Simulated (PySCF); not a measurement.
**H3NbO: the SCF solver's settings**

The same problem is solved with other solver options, one edit a run.

Program: PySCF 2.14.0. Level of theory: method and basis as typed in the scripts. These are calculated values, not measurements.

5 further runs of the same task are left out: 1 for a known fault of the program, 4 that didn't finish.

## Step 1: The system as given

H3NbO: 5 atoms, charge 0, spin multiplicity 1.

Bond lengths: Nb1–O2 1.719 Å, Nb1–H3 1.824 Å, Nb1–H4 1.824 Å, Nb1–H5 1.824 Å. Angles: O2–Nb1–H3 102.6°, O2–Nb1–H4 102.6°, O2–Nb1–H5 102.6°, H3–Nb1–H4 115.4°, H3–Nb1–H5 115.4°, H4–Nb1–H5 115.4°.

As a file:

```xyz
5
charge 0, multiplicity 1
Nb    0.00000    0.18430    0.14560
O     0.00000   -1.16390   -0.92040
H    -0.00060    1.60080   -1.00350
H     1.54190   -0.05500    1.09050
H    -1.54130   -0.05560    1.09130
```

## Step 2: Base script

File input.py:

```python
from pyscf import gto, dft
from pyscf.prop.polarizability import rhf as pol

mol = gto.M(
    atom='Nb 0 0.1843 0.1456; O 0 -1.1639 -0.9204; H -0.0006 1.6008 -1.0035; H 1.5419 -0.055 1.0905; H -1.5413 -0.0556 1.0913',
    basis='sto-3g',
    charge=0,
    spin=0,
    verbose=4,
)
mf = dft.RKS(mol, xc='blyp')
mf.level_shift = 0.3
mf.kernel()
print('polarizability (a.u.)')
print(pol.Polarizability(mf).polarizability().round(4))
mf.dip_moment()
print('orbital energies (hartree):', mf.mo_energy[..., max(0, mol.nelec[1]-3):mol.nelec[0]+3].round(4))
```

Launch:

```
OMP_NUM_THREADS=1 python input.py
```

The log of this run is left out.

It gives: E(SCF) = -3793.648680 Eh, μ = 0.68 D, α(xx, yy, zz) = 25.5, 25.8, 25.7 bohr³.

No relativity is included for the heavy element.

## Step 3: Smearing width 0.001 hartree

Run 1 changes smearing width: none → 0.001 hartree; step after the SCF: polarizability → none.

Changes to input.py since step 2:

```diff
@@ -1,3 +1,2 @@
-from pyscf import gto, dft
-from pyscf.prop.polarizability import rhf as pol
+from pyscf import gto, dft, scf
 
@@ -11,6 +10,5 @@
 mf = dft.RKS(mol, xc='blyp')
+mf = scf.addons.smearing_(mf, sigma=0.001, method='fermi')
 mf.level_shift = 0.3
 mf.kernel()
-print('polarizability (a.u.)')
-print(pol.Polarizability(mf).polarizability().round(4))
 mf.dip_moment()
```

Launch:

```
OMP_NUM_THREADS=1 python input.py
```

The program printed:

```text
PySCF version 2.14.0

[INPUT] verbose = 4
[INPUT] num. atoms = 5
[INPUT] num. electrons = 52
[INPUT] charge = 0
[INPUT] spin (= nelec alpha-beta = 2S) = 0
[INPUT] symmetry False subgroup None
[INPUT] Mole.unit = angstrom
[INPUT] Symbol           X                Y                Z      unit          X                Y                Z       unit  Magmom
[INPUT]  1 Nb     0.000000000000   0.184300000000   0.145600000000 AA    0.000000000000   0.348276524757   0.275144123737 Bohr   0.0
[INPUT]  2 O      0.000000000000  -1.163900000000  -0.920400000000 AA    0.000000000000  -2.199452236381  -1.739303925050 Bohr   0.0
[INPUT]  3 H     -0.000600000000   1.600800000000  -1.003500000000 AA   -0.001133835675   3.025073580204  -1.896340166001 Bohr   0.0
[INPUT]  4 H      1.541900000000  -0.055000000000   1.090500000000 AA    2.913768711467  -0.103934936851   2.060746338838 Bohr   0.0
[INPUT]  5 H     -1.541300000000  -0.055600000000   1.091300000000 AA   -2.912634875792  -0.105068772526   2.062258119738 Bohr   0.0

nuclear repulsion = 141.777269497073
number of shells = 17
number of NR pGTOs = 105
number of NR cGTOs = 35
basis = sto-3g
ecp = {}

******** <class 'pyscf.scf.smearing.SmearingRKS'> ********
method = SmearingRKS
initial guess = minao
damping factor = 0
level_shift factor = 0.3
DIIS = <class 'pyscf.scf.diis.CDIIS'>
diis_start_cycle = 1
diis_space = 8
diis_damp = 0
SCF conv_tol = 1e-09
SCF conv_tol_grad = None
SCF max_cycles = 50
direct_scf = True
direct_scf_tol = 1e-13
XC library pyscf.dft.libxc version 7.0.0
    S. Lehtola, C. Steigemann, M. J.T. Oliveira, and M. A.L. Marques.,  SoftwareX 7, 1–5 (2018)
XC functionals = blyp
    A. D. Becke.,  Phys. Rev. A 38, 3098 (1988)
    C. Lee, W. Yang, and R. G. Parr.,  Phys. Rev. B 37, 785 (1988)
    B. Miehlich, A. Savin, H. Stoll, and H. Preuss.,  Chem. Phys. Lett. 157, 200 (1989)
radial grids:
    Treutler-Ahlrichs [JCP 102, 346 (1995); DOI:10.1063/1.469408] (M4) radial grids

becke partition: Becke, JCP 88, 2547 (1988); DOI:10.1063/1.454033
pruning grids: <function nwchem_prune>
grids dens level: 3
symmetrized grids: False
atomic radii adjust function: <function treutler_atomic_radii_adjust>
small_rho_cutoff = 0
Set gradient conv threshold to 3.16228e-05
Initial guess from minao.
tot grids = 65944
init E= -3786.92258125345
    sigma = 0.001  Optimized mu = -0.11922980206  entropy = 3.13134668852e-15
    Total E(T) = -3793.45482866994  Free energy = -3793.45482866994  E0 = -3793.45482866994
cycle= 1 E= -3793.45482866994  delta_E= -6.53  |g|= 0.488  |ddm|= 2.86
    sigma = 0.001  Optimized mu = 0.041254515338  entropy = -0
    Total E(T) = -3792.17626342762  Free energy = -3792.17626342762  E0 = -3792.17626342762
cycle= 2 E= -3792.17626342762  delta_E= 1.28  |g|=  1.6  |ddm|= 2.52
    sigma = 0.001  Optimized mu = -0.0155397208639  entropy = -0
    Total E(T) = -3792.98768461209  Free energy = -3792.98768461209  E0 = -3792.98768461209
cycle= 3 E= -3792.98768461209  delta_E= -0.811  |g|= 1.01  |ddm|= 0.644
    sigma = 0.001  Optimized mu = -0.0216616426973  entropy = -0
    Total E(T) = -3793.3246058747  Free energy = -3793.3246058747  E0 = -3793.3246058747
cycle= 4 E= -3793.3246058747  delta_E= -0.337  |g|= 0.734  |ddm|= 0.383
    sigma = 0.001  Optimized mu = -0.016522167169  entropy = -0
    Total E(T) = -3793.51237188256  Free energy = -3793.51237188256  E0 = -3793.51237188256
cycle= 5 E= -3793.51237188256  delta_E= -0.188  |g|= 0.476  |ddm|= 0.303
    sigma = 0.001  Optimized mu = -0.0161447211649  entropy = -0
    Total E(T) = -3793.61762957408  Free energy = -3793.61762957408  E0 = -3793.61762957408
cycle= 6 E= -3793.61762957408  delta_E= -0.105  |g|= 0.207  |ddm|= 0.305
    sigma = 0.001  Optimized mu = -0.0149270678692  entropy = -0
    Total E(T) = -3793.64420453396  Free energy = -3793.64420453396  E0 = -3793.64420453396
cycle= 7 E= -3793.64420453396  delta_E= -0.0266  |g|= 0.073  |ddm|= 0.179
    sigma = 0.001  Optimized mu = -0.0154554276875  entropy = -0
    Total E(T) = -3793.6482030723  Free energy = -3793.6482030723  E0 = -3793.6482030723
cycle= 8 E= -3793.6482030723  delta_E= -0.004  |g|= 0.0206  |ddm|= 0.0799
    sigma = 0.001  Optimized mu = -0.0163229698323  entropy = -0
    Total E(T) = -3793.64855532224  Free energy = -3793.64855532224  E0 = -3793.64855532224
cycle= 9 E= -3793.64855532224  delta_E= -0.000352  |g|= 0.011  |ddm|= 0.0256
    sigma = 0.001  Optimized mu = -0.0164688761003  entropy = -0
    Total E(T) = -3793.64864082705  Free energy = -3793.64864082705  E0 = -3793.64864082705
cycle= 10 E= -3793.64864082705  delta_E= -8.55e-05  |g|= 0.00618  |ddm|= 0.0128
    sigma = 0.001  Optimized mu = -0.0164818269149  entropy = -0
    Total E(T) = -3793.64867083765  Free energy = -3793.64867083765  E0 = -3793.64867083765
cycle= 11 E= -3793.64867083765  delta_E= -3e-05  |g|= 0.00258  |ddm|= 0.00782
    sigma = 0.001  Optimized mu = -0.0165546387504  entropy = -0
    Total E(T) = -3793.64867628509  Free energy = -3793.64867628509  E0 = -3793.64867628509
cycle= 12 E= -3793.64867628509  delta_E= -5.45e-06  |g|= 0.00183  |ddm|= 0.00386
    sigma = 0.001  Optimized mu = -0.0165564021081  entropy = -0
    Total E(T) = -3793.6486786529  Free energy = -3793.6486786529  E0 = -3793.6486786529
cycle= 13 E= -3793.6486786529  delta_E= -2.37e-06  |g|= 0.00113  |ddm|= 0.00233
    sigma = 0.001  Optimized mu = -0.0165586281913  entropy = -0
    Total E(T) = -3793.64867956615  Free energy = -3793.64867956615  E0 = -3793.64867956615
cycle= 14 E= -3793.64867956615  delta_E= -9.13e-07  |g|= 0.000666  |ddm|= 0.00141
    sigma = 0.001  Optimized mu = -0.0165601212378  entropy = -0
    Total E(T) = -3793.64867989392  Free energy = -3793.64867989392  E0 = -3793.64867989392
cycle= 15 E= -3793.64867989392  delta_E= -3.28e-07  |g|= 0.00039  |ddm|= 0.000853
    sigma = 0.001  Optimized mu = -0.0165605542776  entropy = -0
    Total E(T) = -3793.64868000815  Free energy = -3793.64868000815  E0 = -3793.64868000815
cycle= 16 E= -3793.64868000815  delta_E= -1.14e-07  |g|= 0.000234  |ddm|= 0.00051
    sigma = 0.001  Optimized mu = -0.0165617762754  entropy = -0
    Total E(T) = -3793.64868004951  Free energy = -3793.64868004951  E0 = -3793.64868004951
cycle= 17 E= -3793.64868004951  delta_E= -4.14e-08  |g|= 0.00014  |ddm|= 0.000307
    sigma = 0.001  Optimized mu = -0.0165623003483  entropy = -0
    Total E(T) = -3793.64868006455  Free energy = -3793.64868006455  E0 = -3793.64868006455
cycle= 18 E= -3793.64868006455  delta_E= -1.5e-08  |g|= 8.44e-05  |ddm|= 0.000185
    sigma = 0.001  Optimized mu = -0.0165620388258  entropy = -0
    Total E(T) = -3793.64868007009  Free energy = -3793.64868007009  E0 = -3793.64868007009
cycle= 19 E= -3793.64868007009  delta_E= -5.54e-09  |g|= 5.06e-05  |ddm|= 0.000113
    sigma = 0.001  Optimized mu = -0.0165620919585  entropy = -0
    Total E(T) = -3793.6486800721  Free energy = -3793.6486800721  E0 = -3793.6486800721
cycle= 20 E= -3793.6486800721  delta_E= -2.01e-09  |g|= 3.05e-05  |ddm|= 6.83e-05
    sigma = 0.001  Optimized mu = -0.0165620972408  entropy = -0
    Total E(T) = -3793.64868007287  Free energy = -3793.64868007287  E0 = -3793.64868007287
cycle= 21 E= -3793.64868007287  delta_E= -7.65e-10  |g|= 1.84e-05  |ddm|= 4.17e-05
    sigma = 0.001  Optimized mu = -0.143876257408  entropy = -0
    Total E(T) = -3793.64868006546  Free energy = -3793.64868006546  E0 = -3793.64868006546
Extra cycle  E= -3793.64868006546  delta_E= 7.41e-09  |g|= 0.000109  |ddm|= 0.000187
converged SCF energy = -3793.64868006546
Dipole moment(X, Y, Z, Debye):  0.00001,  0.53078,  0.41921
orbital energies (hartree): [-0.1998 -0.1889 -0.1889 -0.0169 -0.0169  0.0656]
```

Wall time 6.4 s (1 thread of Arm Neoverse N1, shared host).

Outcome: E(SCF) = -3793.648680 Eh (no change), μ = 0.68 D.

The energy is that at the smeared occupations, without the entropy term.

## Step 4: Initial guess atom

Run 2 changes initial guess: minao → atom.

Changes to input.py since step 2:

```diff
@@ -11,2 +11,3 @@
 mf = dft.RKS(mol, xc='blyp')
+mf.init_guess = 'atom'
 mf.level_shift = 0.3
```

Launch:

```
OMP_NUM_THREADS=1 python input.py
```

The program printed:

```text
PySCF version 2.14.0

[INPUT] verbose = 4
[INPUT] num. atoms = 5
[INPUT] num. electrons = 52
[INPUT] charge = 0
[INPUT] spin (= nelec alpha-beta = 2S) = 0
[INPUT] symmetry False subgroup None
[INPUT] Mole.unit = angstrom
[INPUT] Symbol           X                Y                Z      unit          X                Y                Z       unit  Magmom
[INPUT]  1 Nb     0.000000000000   0.184300000000   0.145600000000 AA    0.000000000000   0.348276524757   0.275144123737 Bohr   0.0
[INPUT]  2 O      0.000000000000  -1.163900000000  -0.920400000000 AA    0.000000000000  -2.199452236381  -1.739303925050 Bohr   0.0
[INPUT]  3 H     -0.000600000000   1.600800000000  -1.003500000000 AA   -0.001133835675   3.025073580204  -1.896340166001 Bohr   0.0
[INPUT]  4 H      1.541900000000  -0.055000000000   1.090500000000 AA    2.913768711467  -0.103934936851   2.060746338838 Bohr   0.0
[INPUT]  5 H     -1.541300000000  -0.055600000000   1.091300000000 AA   -2.912634875792  -0.105068772526   2.062258119738 Bohr   0.0

nuclear repulsion = 141.777269497073
number of shells = 17
number of NR pGTOs = 105
number of NR cGTOs = 35
basis = sto-3g
ecp = {}

******** <class 'pyscf.dft.rks.RKS'> ********
method = RKS
initial guess = atom
damping factor = 0
level_shift factor = 0.3
DIIS = <class 'pyscf.scf.diis.CDIIS'>
diis_start_cycle = 1
diis_space = 8
diis_damp = 0
SCF conv_tol = 1e-09
SCF conv_tol_grad = None
SCF max_cycles = 50
direct_scf = True
direct_scf_tol = 1e-13
XC library pyscf.dft.libxc version 7.0.0
    S. Lehtola, C. Steigemann, M. J.T. Oliveira, and M. A.L. Marques.,  SoftwareX 7, 1–5 (2018)
XC functionals = blyp
    A. D. Becke.,  Phys. Rev. A 38, 3098 (1988)
    C. Lee, W. Yang, and R. G. Parr.,  Phys. Rev. B 37, 785 (1988)
    B. Miehlich, A. Savin, H. Stoll, and H. Preuss.,  Chem. Phys. Lett. 157, 200 (1989)
radial grids:
    Treutler-Ahlrichs [JCP 102, 346 (1995); DOI:10.1063/1.469408] (M4) radial grids

becke partition: Becke, JCP 88, 2547 (1988); DOI:10.1063/1.454033
pruning grids: <function nwchem_prune>
grids dens level: 3
symmetrized grids: False
atomic radii adjust function: <function treutler_atomic_radii_adjust>
small_rho_cutoff = 0
Set gradient conv threshold to 3.16228e-05
Initial guess from superposition of atomic densities.
Spherically averaged atomic HF for {'O', 'H', 'Nb'}

******** <class 'pyscf.scf.atom_hf.AtomSphAverageRHF'> ********
method = AtomSphAverageRHF
initial guess = minao
damping factor = 0
level_shift factor = 0
DIIS = <class 'pyscf.scf.diis.CDIIS'>
diis_start_cycle = 1
diis_space = 8
diis_damp = 0
SCF conv_tol = 1e-09
SCF conv_tol_grad = None
SCF max_cycles = 50
direct_scf = True
direct_scf_tol = 1e-13
atom = Nb
Set gradient conv threshold to 3.16228e-05
Initial guess from minao.
init E= -3708.56425911456
cycle= 1 E= -3715.30426526484  delta_E= -6.74  |g|=    0  |ddm|= 0.515
cycle= 2 E= -3715.31140839065  delta_E= -0.00714  |g|=    0  |ddm|= 0.175
cycle= 3 E= -3715.31143560345  delta_E= -2.72e-05  |g|=    0  |ddm|= 0.00973
cycle= 4 E= -3715.31143579886  delta_E= -1.95e-07  |g|=    0  |ddm|= 0.000911
cycle= 5 E= -3715.31143579886  delta_E= -5.91e-12  |g|=    0  |ddm|= 2.4e-06
Extra cycle  E= -3715.31143579886  delta_E= 3.18e-12  |g|=    0  |ddm|= 2.34e-08
Atomic HF for atom  Nb  converged. SCF energy = -3715.31143579886

******** <class 'pyscf.scf.atom_hf.AtomSphAverageRHF'> ********
method = AtomSphAverageRHF
initial guess = minao
damping factor = 0
level_shift factor = 0
DIIS = <class 'pyscf.scf.diis.CDIIS'>
diis_start_cycle = 1
diis_space = 8
diis_damp = 0
SCF conv_tol = 1e-09
SCF conv_tol_grad = None
SCF max_cycles = 50
direct_scf = True
direct_scf_tol = 1e-13
atom = O
Set gradient conv threshold to 3.16228e-05
Initial guess from minao.
init E= -73.1764948007123
cycle= 1 E= -73.2331923193787  delta_E= -0.0567  |g|=    0  |ddm|= 0.0752
cycle= 2 E= -73.2331923193787  delta_E=    0  |g|=    0  |ddm|= 9.42e-16
Extra cycle  E= -73.2331923193787  delta_E=    0  |g|=    0  |ddm|=    0
Atomic HF for atom  O  converged. SCF energy = -73.2331923193787

******** 1 electron system ********
Atomic HF for atom  H  converged. SCF energy = -0.466581849557275

tot grids = 65944
init E= -3793.0740050645
  HOMO = -0.0529282708914692  LUMO = 0.235318567946504  gap/eV = 7.84360
cycle= 1 E= -3793.37903587995  delta_E= -0.305  |g|= 0.891  |ddm|=  3.4
  HOMO = -0.073147916238872  LUMO = 0.122340084989034  gap/eV = 5.31950
cycle= 2 E= -3791.60881512731  delta_E= 1.77  |g|= 3.02  |ddm|= 2.92
  HOMO = -0.198173981352849  LUMO = 0.233562053875462  gap/eV = 11.74814
cycle= 3 E= -3792.83775563607  delta_E= -1.23  |g|= 1.95  |ddm|= 0.857
  HOMO = -0.182941460126749  LUMO = 0.264380206881971  gap/eV = 12.17224
cycle= 4 E= -3793.21311734966  delta_E= -0.375  |g|= 1.42  |ddm|= 0.384
  HOMO = -0.19338749048441  LUMO = 0.263492983050727  gap/eV = 12.43235
cycle= 5 E= -3793.42088282793  delta_E= -0.208  |g|= 1.01  |ddm|= 0.276
  HOMO = -0.188048792128362  LUMO = 0.281848315478401  gap/eV = 12.78655
cycle= 6 E= -3793.58364046155  delta_E= -0.163  |g|= 0.523  |ddm|= 0.343
  HOMO = -0.185905245862469  LUMO = 0.28645595189453  gap/eV = 12.85360
cycle= 7 E= -3793.63827630484  delta_E= -0.0546  |g|= 0.197  |ddm|= 0.245
  HOMO = -0.186308925231912  LUMO = 0.286542500507997  gap/eV = 12.86694
cycle= 8 E= -3793.64751636863  delta_E= -0.00924  |g|= 0.0577  |ddm|= 0.119
  HOMO = -0.188564873493101  LUMO = 0.283653002394963  gap/eV = 12.84970
cycle= 9 E= -3793.64822989893  delta_E= -0.000714  |g|= 0.0369  |ddm|= 0.0366
  HOMO = -0.188647216381289  LUMO = 0.283367529694271  gap/eV = 12.84418
cycle= 10 E= -3793.64853862659  delta_E= -0.000309  |g|= 0.0201  |ddm|= 0.0224
  HOMO = -0.188876579710777  LUMO = 0.28312753274287  gap/eV = 12.84389
cycle= 11 E= -3793.6486352659  delta_E= -9.66e-05  |g|= 0.0109  |ddm|= 0.013
  HOMO = -0.188840579555919  LUMO = 0.283163625085479  gap/eV = 12.84389
cycle= 12 E= -3793.64866781381  delta_E= -3.25e-05  |g|= 0.00517  |ddm|= 0.00799
  HOMO = -0.188930005867168  LUMO = 0.283070350367649  gap/eV = 12.84378
cycle= 13 E= -3793.64867418678  delta_E= -6.37e-06  |g|= 0.0039  |ddm|= 0.00417
  HOMO = -0.188914762664294  LUMO = 0.283073437414814  gap/eV = 12.84345
cycle= 14 E= -3793.64867767393  delta_E= -3.49e-06  |g|= 0.00253  |ddm|= 0.00265
  HOMO = -0.188913021729731  LUMO = 0.283082064886265  gap/eV = 12.84364
cycle= 15 E= -3793.64867923813  delta_E= -1.56e-06  |g|= 0.00145  |ddm|= 0.00172
  HOMO = -0.188915319011365  LUMO = 0.28307237038978  gap/eV = 12.84344
cycle= 16 E= -3793.64867976611  delta_E= -5.28e-07  |g|= 0.000863  |ddm|= 0.00103
  HOMO = -0.188916133158787  LUMO = 0.283073382502813  gap/eV = 12.84349
cycle= 17 E= -3793.64867995899  delta_E= -1.93e-07  |g|= 0.000519  |ddm|= 0.000635
  HOMO = -0.188916183971854  LUMO = 0.283072267518189  gap/eV = 12.84346
cycle= 18 E= -3793.6486800301  delta_E= -7.11e-08  |g|= 0.000316  |ddm|= 0.000391
  HOMO = -0.188916295777002  LUMO = 0.283071824565423  gap/eV = 12.84345
cycle= 19 E= -3793.64868005685  delta_E= -2.68e-08  |g|= 0.000192  |ddm|= 0.000242
  HOMO = -0.188916394967733  LUMO = 0.283071716941223  gap/eV = 12.84345
cycle= 20 E= -3793.64868006703  delta_E= -1.02e-08  |g|= 0.000117  |ddm|= 0.00015
  HOMO = -0.188916216885763  LUMO = 0.283071636725325  gap/eV = 12.84344
cycle= 21 E= -3793.64868007091  delta_E= -3.87e-09  |g|= 7.16e-05  |ddm|= 9.34e-05
  HOMO = -0.188916331064586  LUMO = 0.283071634366391  gap/eV = 12.84345
cycle= 22 E= -3793.64868007239  delta_E= -1.48e-09  |g|= 4.37e-05  |ddm|= 5.83e-05
  HOMO = -0.18891633521556  LUMO = 0.283071609616384  gap/eV = 12.84345
cycle= 23 E= -3793.64868007295  delta_E= -5.58e-10  |g|= 2.69e-05  |ddm|= 3.64e-05
  HOMO = -0.188913463420238  LUMO = -0.0169222397961449  gap/eV = 4.68012
Extra cycle  E= -3793.64868006832  delta_E= 4.63e-09  |g|= 0.000141  |ddm|= 0.000158
converged SCF energy = -3793.64868006832
polarizability (a.u.)
Isotropic polarizability 25.6513670743
Polarizability anisotropy 0.222377724521
[[ 2.55137e+01 -2.00000e-04  1.00000e-04]
 [-2.00000e-04  2.57679e+01  2.02900e-01]
 [ 1.00000e-04  2.02900e-01  2.56725e+01]]
Dipole moment(X, Y, Z, Debye):  0.00001,  0.53054,  0.41902
orbital energies (hartree): [-0.1998 -0.1889 -0.1889 -0.0169 -0.0169  0.0656]
```

Run time: 10 s. Hardware: 1 thread of Arm Neoverse N1, shared host.

This run: E(SCF) = -3793.648680 Eh (no change), 23 cycles, μ = 0.68 D, α(xx, yy, zz) = 25.5, 25.8, 25.7 bohr³.

(Continued in part 2 of 2.)
